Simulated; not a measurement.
# Mn2Sn: how settings move the results, part 3 of 4

Aim, for Mn2Sn: test the length of the Broyden history.

DFT PBE, scalar-relativistic, plane waves, PAW. The steps go on from the part before.

### 5 Length of the Broyden history: 5

File input.yaml:

```yaml
crystal:
  lattice:
    - [4.3799994507, 0.0, 0.0]
    - [-2.1899997253, 3.7931907929, 0.0]
    - [0.0, 0.0, 5.5]
  atoms:
    - { symbol: Mn, position: [0.0, 0.0, 0.0], spin: 3.34 }
    - { symbol: Mn, position: [0.0, 0.0, 0.5], spin: 3.34 }
    - { symbol: Mn, position: [0.3333333333, 0.6666666667, 0.75], spin: 3.08 }
    - { symbol: Mn, position: [0.6666666667, 0.3333333333, 0.25], spin: 3.08 }
    - { symbol: Sn, position: [0.3333333333, 0.6666666667, 0.25] }
    - { symbol: Sn, position: [0.6666666667, 0.3333333333, 0.75] }
basis:
  ecutwfc: 420
kpoints:
  mp_grid: { grid: [12, 12, 8] }
hamiltonian:
  xc: pbe
scf:
  occupations: { method: gaussian, width: 0.1 }
  mixing: { ndim: 5, algorithm: broyden }
  max_iter: 120
  lower_state_search: "off"
  initial_density: { chi_scale: 0, normalization: atom }
output:
  forces: true
  stress: true
  eigenvalues: true
  populations: true
magnetization:
  spin_polarized: true
```

Started as:

```sh
dft run input.yaml --threads 1 --pin off --max-ram 2560MiB --backend cpu --events-out ev --progress --plain --runs-dir out
```

The program printed:

```text
Warning: RAYON_NUM_THREADS=1 ignored (pool sized by the plan → 1); use --threads N
Engine: dft, x86_64-unknown-linux-gnu
Pseudopotentials: kind: paw
Pseudopotential: Mn, paw, valence charge 15, recommended cutoff 420 eV (normal), Mn.paw
Pseudopotential: Sn, paw, valence charge 14, recommended cutoff 420 eV (normal), Sn.paw
Functional definition: PBE
  parameter kappa = 0.804
  parameter beta = 0.06672455060314922
  exchange = pbe_x(kappa = kappa, mu = beta*pi^2/3)
  correlation = pbe_c(beta = beta)
Crystal: 6 atoms, lattice volume = 91.378 Å³
Basis set: ecut = 420 eV, 1813 PW (Γ), exchange–correlation on 60×60×80 points (8 copies of the dense FFT grid, shifted against one another)
Bands: 61, of which v1, the nominal top of the filled ones, is band 44 counted from 1 (43 counted from 0)
Symmetry: 24 space group operations
Space group: P63/mmc (ITA 194), of the structure as read, at distance tolerance 4.5e-5 Å
Magnetic group: BNS 194.263 (UNI 1493), of the structure as read, at distance tolerance 4.5e-5 Å
k-points: 95 of 1152
Non-local potential: Mn, projectors of the file, l = 0: 3, l = 1: 2, l = 2: 3, l = 3: 1
Non-local potential: Sn, projectors of the file, l = 0: 2, l = 1: 2, l = 2: 2, l = 3: 2
PAW form: soft (Blöchl's): semilocal exchange-correlation on the pseudo side does not see the compensation charge
PAW one-centre angular grid: Mn, 590 points (default); XC on 64 Gauss nodes
PAW one-centre angular grid: Sn, 590 points (default); XC on 64 Gauss nodes
Initial density: superposition of atomic densities (neutral atoms: chi_scale 0, normalization atom)
Starting moments: Σ|m| = 12.84 μB on 4 of 6 sites
Initial wavefunctions: pseudopotential atomic-orbital guess
Functional: x = pbe(κ = 0.804, μ = 0.2195149727645171), c = pbe(β = 0.06672455060314922)
SCF iter   1: F=—  HF=-27643.174456 eV  |F-HF|=—  |Δ(HF+E_count)|=         —  Δρ=3.31e-2 (↑3.19e-2 ↓3.31e-2)  dr2=4.30e0  dr2_m=1.24e-1  M=11.797 μB ∫|m|=12.325 μB  β_m=0.30  ethr=3.10e-3  ⟨swp⟩=6.1  Hψ=45522  notcnv=0  defer=92
preconditioner: auto → Kerker (q_TF=auto, 2.711 Å⁻¹)  [metal: Δε(μ)=0.011 eV  Ē_g=12.941 eV  σ=0.100 eV  W_gap=0.06  n_scr=22 (ndim 5)  ℏωp=29.1 eV  f_vac=0.000  D(μ)=3.65/eV (n_scr^D=22)]
spin=Collinear: Kerker preconditioning applied to the charge; magnetization (m = ρ↑ − ρ↓) channel mixes plain (no charge-response kernel on spin).
SCF iter   2: F=—  HF=-27642.759180 eV  |F-HF|=—  |Δ(HF+E_count)|=   4.15e-1  Δρ=2.71e-2 (↑1.79e-2 ↓2.71e-2)  dr2=2.21e0  dr2_m=8.30e-2  M=11.758 μB ∫|m|=12.312 μB  β_m=1.20  ethr=3.10e-3  ⟨swp⟩=2.0  Hψ=16095  notcnv=0  defer=1044
Mixer restart at iter 2: flushing history
spin-set hold released at iteration 2 (the charge has settled, or the pull on large starting moments outlasts its swing): the magnetisation degrees of freedom join the quasi-Newton model from the next iteration; the mixer history was flushed
SCF iter   3: F=—  HF=-27642.700879 eV  |F-HF|=—  |Δ(HF+E_count)|=   5.83e-2  Δρ=2.24e-2 (↑1.53e-2 ↓2.24e-2)  dr2=1.59e0  dr2_m=2.02e-2  M=11.578 μB ∫|m|=12.292 μB  β_m=1.20  ethr=2.51e-3  ⟨swp⟩=2.1  Hψ=13487  notcnv=0  defer=1044  κ⁻¹=1.0e0(r=1)
SCF iter   4: F=—  HF=-27642.610568 eV  |F-HF|=—  |Δ(HF+E_count)|=   9.03e-2  Δρ=9.40e-3 (↑9.11e-3 ↓9.40e-3)  dr2=4.90e-1  dr2_m=1.97e-3  M=11.658 μB ∫|m|=12.367 μB  β_m=1.20  ethr=1.81e-3  ⟨swp⟩=2.0  Hψ=14396  notcnv=0  defer=1032  κ⁻¹=1.2e-2(r=2)
SCF iter   5: F=—  HF=-27642.494192 eV  |F-HF|=—  |Δ(HF+E_count)|=   1.16e-1  Δρ=4.67e-3 (↑4.67e-3 ↓3.51e-3)  dr2=6.42e-2  dr2_m=2.53e-3  M=11.712 μB ∫|m|=12.420 μB  β_m=1.20  ethr=5.57e-4  ⟨swp⟩=2.1  Hψ=16359  notcnv=0  defer=1030  κ⁻¹=4.3e-3(r=3)
SCF iter   6: F=—  HF=-27642.475935 eV  |F-HF|=—  |Δ(HF+E_count)|=   1.83e-2  Δρ=2.01e-3 (↑1.55e-3 ↓2.01e-3)  dr2=8.62e-3  dr2_m=1.48e-4  M=11.731 μB ∫|m|=12.434 μB  β_m=1.20  ethr=7.29e-5  ⟨swp⟩=2.4  Hψ=18318  notcnv=0  defer=1027  κ⁻¹=1.3e-3(r=4)
SCF iter   7: F=—  HF=-27642.472145 eV  |F-HF|=—  |Δ(HF+E_count)|=   3.79e-3  Δρ=1.12e-3 (↑8.06e-4 ↓1.12e-3)  dr2=2.08e-3  dr2_m=8.52e-5  M=11.745 μB ∫|m|=12.447 μB  β_m=1.20  ethr=9.79e-6  ⟨swp⟩=2.5  Hψ=16496  notcnv=0  defer=1025  κ⁻¹=1.2e-4(r=5)
SCF iter   8: F=—  HF=-27642.471495 eV  |F-HF|=—  |Δ(HF+E_count)|=   6.50e-4  Δρ=6.11e-4 (↑4.35e-4 ↓6.11e-4)  dr2=5.08e-4  dr2_m=3.37e-5  M=11.763 μB ∫|m|=12.466 μB  β_m=1.20  ethr=2.36e-6  ⟨swp⟩=2.0  Hψ=14041  notcnv=0  defer=1025  κ⁻¹=6.5e-5(r=5)
SCF iter   9: F=—  HF=-27642.471583 eV  |F-HF|=—  |Δ(HF+E_count)|=   8.84e-5  Δρ=3.15e-4 (↑2.93e-4 ↓3.15e-4)  dr2=1.73e-4  dr2_m=9.55e-6  M=11.775 μB ∫|m|=12.480 μB  β_m=1.20  ethr=5.77e-7  ⟨swp⟩=2.5  Hψ=16127  notcnv=0  defer=1025  κ⁻¹=3.5e-4(r=5)
SCF iter  10: F=—  HF=-27642.471658 eV  |F-HF|=—  |Δ(HF+E_count)|=   7.47e-5  Δρ=1.47e-4 (↑1.47e-4 ↓1.15e-4)  dr2=2.78e-5  dr2_m=5.73e-6  M=11.782 μB ∫|m|=12.487 μB  β_m=1.20  ethr=1.97e-7  ⟨swp⟩=2.0  Hψ=15878  notcnv=0  defer=1025  κ⁻¹=3.5e-4(r=5)
SCF iter  11: F=—  HF=-27642.471696 eV  |F-HF|=—  |Δ(HF+E_count)|=   3.83e-5  Δρ=1.13e-4 (↑1.02e-4 ↓1.13e-4)  dr2=2.69e-5  dr2_m=3.32e-6  M=11.784 μB ∫|m|=12.489 μB  β_m=1.20  ethr=3.15e-8  ⟨swp⟩=1.3  Hψ=10778  notcnv=0  defer=1025  κ⁻¹=7.5e-4(r=5)
SCF iter  12: F=—  HF=-27642.471729 eV  |F-HF|=—  |Δ(HF+E_count)|=   3.27e-5  Δρ=8.72e-5 (↑8.72e-5 ↓7.61e-5)  dr2=1.15e-5  dr2_m=1.89e-6  M=11.787 μB ∫|m|=12.492 μB  β_m=1.20  ethr=3.05e-8  ⟨swp⟩=2.2  Hψ=13333  notcnv=0  defer=1025  κ⁻¹=2.1e-3(r=5)
SCF iter  13: F=—  HF=-27642.471758 eV  |F-HF|=—  |Δ(HF+E_count)|=   2.97e-5  Δρ=4.90e-5 (↑3.49e-5 ↓4.90e-5)  dr2=7.38e-6  dr2_m=5.85e-7  M=11.792 μB ∫|m|=12.498 μB  β_m=1.20  ethr=1.30e-8  ⟨swp⟩=2.0  Hψ=18103  notcnv=0  defer=1025  κ⁻¹=3.5e-3(r=5)
SCF iter  14: F=—  HF=-27642.471766 eV  |F-HF|=—  |Δ(HF+E_count)|=   8.07e-6  Δρ=2.60e-5 (↑2.29e-5 ↓2.60e-5)  dr2=3.01e-6  dr2_m=9.71e-8  M=11.795 μB ∫|m|=12.500 μB  β_m=1.20  ethr=8.39e-9  ⟨swp⟩=2.0  Hψ=14640  notcnv=0  defer=1025  κ⁻¹=1.6e-3(r=5)
SCF iter  15: F=—  HF=-27642.471769 eV  |F-HF|=—  |Δ(HF+E_count)|=   2.10e-6  Δρ=2.12e-5 (↑1.46e-5 ↓2.12e-5)  dr2=1.86e-6  dr2_m=7.22e-8  M=11.795 μB ∫|m|=12.501 μB  β_m=1.20  ethr=3.42e-9  ⟨swp⟩=2.0  Hψ=15969  notcnv=0  defer=1025  κ⁻¹=1.5e-2(r=5)
SCF iter  16: F=—  HF=-27642.471769 eV  |F-HF|=—  |Δ(HF+E_count)|=   8.23e-8  Δρ=7.25e-6 (↑7.25e-6 ↓7.07e-6)  dr2=1.22e-7  dr2_m=1.89e-9  M=11.797 μB ∫|m|=12.502 μB  β_m=1.20  ethr=2.11e-9  ⟨swp⟩=2.0  Hψ=18113  notcnv=0  defer=1025  κ⁻¹=2.9e-3(r=5)
SCF iter  17: F=—  HF=-27642.471769 eV  |F-HF|=—  |Δ(HF+E_count)|=   7.79e-8  Δρ=5.29e-6 (↑5.29e-6 ↓4.78e-6)  dr2=4.02e-8  dr2_m=1.34e-9  M=11.797 μB ∫|m|=12.502 μB  β_m=1.20  ethr=1.14e-10  ⟨swp⟩=10.2  Hψ=47604  notcnv=0  κ⁻¹=1.4e-3(r=5)
SCF iter  18: F=-27642.471769 eV  HF=-27642.471769 eV  |F-HF|=8.71e-9  |Δ(HF+E_count)|=   1.57e-7  Δρ=1.83e-6 (↑1.53e-6 ↓1.83e-6)  dr2=4.24e-9  dr2_m=4.41e-10  M=11.796 μB ∫|m|=12.502 μB  ethr=4.57e-11  ⟨swp⟩=5.0  Hψ=41896  notcnv=0
SCF 1 converged in 18 iterations: F = -27642.471769 eV  dr2 = 4.24e-9
this state was not tested for a lower state beside it, because the mixer in use, unlike msr1, does not test its closes by its own steps (another_mixer; see scf.mixing.algorithm and scf.lower_state_search)
SCF converged after 18 iterations
Magnetization: 11.7964 μB (49.8982 up, 38.1018 down)
Absolute magnetization: 12.5071 μB (∫|ρ↑−ρ↓|, with the PAW one-centre terms)
Spin contamination: 0.2352 ħ² per cell (⟨S²⟩ above its minimum at these occupations)
Per-site moments (μB) at R_I (Å): [(3.032013342817347, 1.1343750000000001), (3.032013342817347, 1.1343750000000001), (2.8022949783818527, 1.0431274680431122), (2.8022949783818527, 1.0431274680431122), (-0.06883049536551233, 1.0431274680431122), (-0.068830495365512, 1.0431274680431122)]
Free energy (F): -27642.471769 eV
Harris-Foulkes:  -27642.471769 eV  (|F-HF|=8.71e-9)
Internal energy: -27642.453596 eV  (E = F + TS)
E sigma→0 (E₀):  -27642.462683 eV
Entropy (-TS):   -0.018173 eV (-3.029 meV/atom)
Fermi energy:    16.529887 eV
--- Per-component energies (eV) ---
  E_band       = -858.268853
  E_kinetic    = 1605.989092
  E_local      = -8614.032652  (includes V_loc(G=0)·N_el)
  E_nonlocal   = 922.683261
  E_hartree    = 3972.063239
  E_xc         = -1219.907392
  E_vxc        = -775.177670  (∫ρ·V_xc dr)
  E_paw        = -13495.431572  (= ΣΔE_a)
  E_vpaw       = -1941.852055  (= ΣTr[D̂ρ^β])
  E_aug_tail   = -0.000039  (compensation charges beyond the density's cutoff)
  E_ewald      = -10813.817533
  E_smearing   = -0.018173  (= −TS)
  E_closure    = 0.000000  (closes the sum)
  Σ components = -27642.471769   (vs F -27642.471769, Δ=0.00e0)
--- Forces (eV/Å), atoms counted from 1 ---
  atom   1  Mn     0.00000000     0.00000000    -0.00000000
  atom   2  Mn     0.00000000     0.00000000     0.00000000
  atom   3  Mn    -0.00000000    -0.00000000     0.00000000
  atom   4  Mn    -0.00000000     0.00000000     0.00000000
  atom   5  Sn     0.00000000    -0.00000000     0.00000000
  atom   6  Sn    -0.00000000     0.00000000     0.00000000
  max |Σ_I F_I| component: 1.85e-17 eV/Å
--- Stress (GPa, compression-positive) ---
        9.455249      -0.000000       0.000000
       -0.000000       9.455249       0.000000
        0.000000       0.000000       1.408730
  P = ⅓ Tr σ = 6.7731 GPa (67.731 kbar)
--- Band table (eV; the first three rows and the last of 190) ---
  k-point 0 ↑: bands = ["-63.9108", "-63.8941", "-63.8890", "-63.8865", "-32.8344", "-32.8299", "-32.7122", "-32.6938", "-32.6938", "-32.6599", "-32.6599", "-32.6046", "-32.6046", "-32.5822", "-32.5822", "-32.5716", "-4.8937", "-4.8781", "-4.8432", "-4.8432", "-4.8227", "-4.8227", "-4.8209", "-4.8209", "-4.7743", "-4.7743", "5.2939", "8.9160", "10.9808", "12.0636", "12.0636", "13.1283", "13.2247", "13.2247", "13.2744", "13.2744", "13.7343", "13.7343", "14.5796", "14.5796", "14.8730", "15.1341", "15.1341", "15.3316", "15.3316", "15.5435", "15.9636", "15.9636", "16.6120", "18.7441", "19.2306", "19.2306", "19.3425", "19.3425", "19.5973", "20.4734", "20.7775", "20.7775", "23.5711", "23.5711", "23.9407"]
  k-point 1 ↑: bands = ["-63.9102", "-63.8951", "-63.8886", "-63.8866", "-32.8344", "-32.8301", "-32.7069", "-32.6928", "-32.6928", "-32.6617", "-32.6617", "-32.6032", "-32.6032", "-32.5828", "-32.5828", "-32.5770", "-4.8917", "-4.8773", "-4.8437", "-4.8437", "-4.8242", "-4.8242", "-4.8178", "-4.8178", "-4.7752", "-4.7752", "5.3758", "8.5941", "11.2420", "12.0819", "12.0819", "13.0169", "13.0169", "13.1559", "13.4470", "13.4470", "13.7221", "13.7221", "14.6414", "14.6414", "14.8071", "15.1343", "15.1343", "15.3340", "15.3340", "15.5183", "15.9257", "15.9257", "16.7789", "18.7640", "19.2633", "19.2640", "19.2640", "19.4342", "19.4342", "20.6716", "20.6716", "20.8032", "23.1139", "23.1139", "23.6025"]
  k-point 2 ↑: bands = ["-63.9086", "-63.8973", "-63.8880", "-63.8866", "-32.8341", "-32.8308", "-32.6916", "-32.6897", "-32.6897", "-32.6663", "-32.6663", "-32.5999", "-32.5999", "-32.5922", "-32.5846", "-32.5846", "-4.8867", "-4.8756", "-4.8438", "-4.8438", "-4.8282", "-4.8282", "-4.8101", "-4.8101", "-4.7782", "-4.7782", "5.6193", "7.9276", "11.7529", "12.1381", "12.1381", "12.7799", "12.7799", "13.1905", "13.5839", "13.5839", "13.7014", "13.7014", "14.6675", "14.7959", "14.7959", "15.1348", "15.1348", "15.3451", "15.3451", "15.3726", "15.8179", "15.8179", "17.2813", "18.7988", "18.8861", "19.3653", "19.3653", "19.7022", "19.7022", "20.4132", "20.4132", "21.2521", "22.2949", "22.2949", "23.0252"]
  k-point 94 ↓: bands = ["-60.8288", "-60.8288", "-60.6140", "-60.6140", "-29.6958", "-29.6958", "-29.6883", "-29.6883", "-29.6629", "-29.6629", "-29.4489", "-29.4489", "-29.4354", "-29.4354", "-29.4271", "-29.4271", "-4.8935", "-4.8935", "-4.8568", "-4.8568", "-4.8490", "-4.8490", "-4.8447", "-4.8447", "-4.8360", "-4.8360", "8.3885", "8.3885", "11.2658", "11.2658", "12.1308", "12.1308", "14.7344", "14.7344", "16.0056", "16.0056", "16.0613", "16.0613", "16.5854", "16.5854", "17.0045", "17.0045", "17.7877", "17.7877", "17.9521", "17.9521", "18.1022", "18.1022", "18.2161", "18.2161", "18.9857", "18.9857", "23.0466", "23.0466", "23.0690", "23.0690", "24.4612", "24.4612", "25.0748", "25.0748", "25.8926"]
--- Löwdin populations: 6 sites ---
  site symbol       q [e]    m [muB]
     0     Mn     14.5130     3.1626
     1     Mn     14.5130     3.1626
     2     Mn     14.5667     3.0100
     3     Mn     14.5667     3.0100
     4     Sn     14.5872    -0.2546
     5     Sn     14.5872    -0.2546
  spilling = 0.007570 (of n_electrons = 88.000000)
```

It took 71 s on 1 thread of Intel Xeon Platinum 8488C (Sapphire Rapids), shared host; peak memory 0.95 GiB.

This run gives -4607.0771 eV/atom at zero smearing, pressure 6.77 GPa and no gap on the mesh. Site moments in spheres: Mn +3.03 (×2), Mn +2.80 (×2), Sn -0.07 (×2) μB; cell moment 11.80 μB. The log warns that the state wasn't tested for a lower one.

(Part 3 of 4 ends here.)
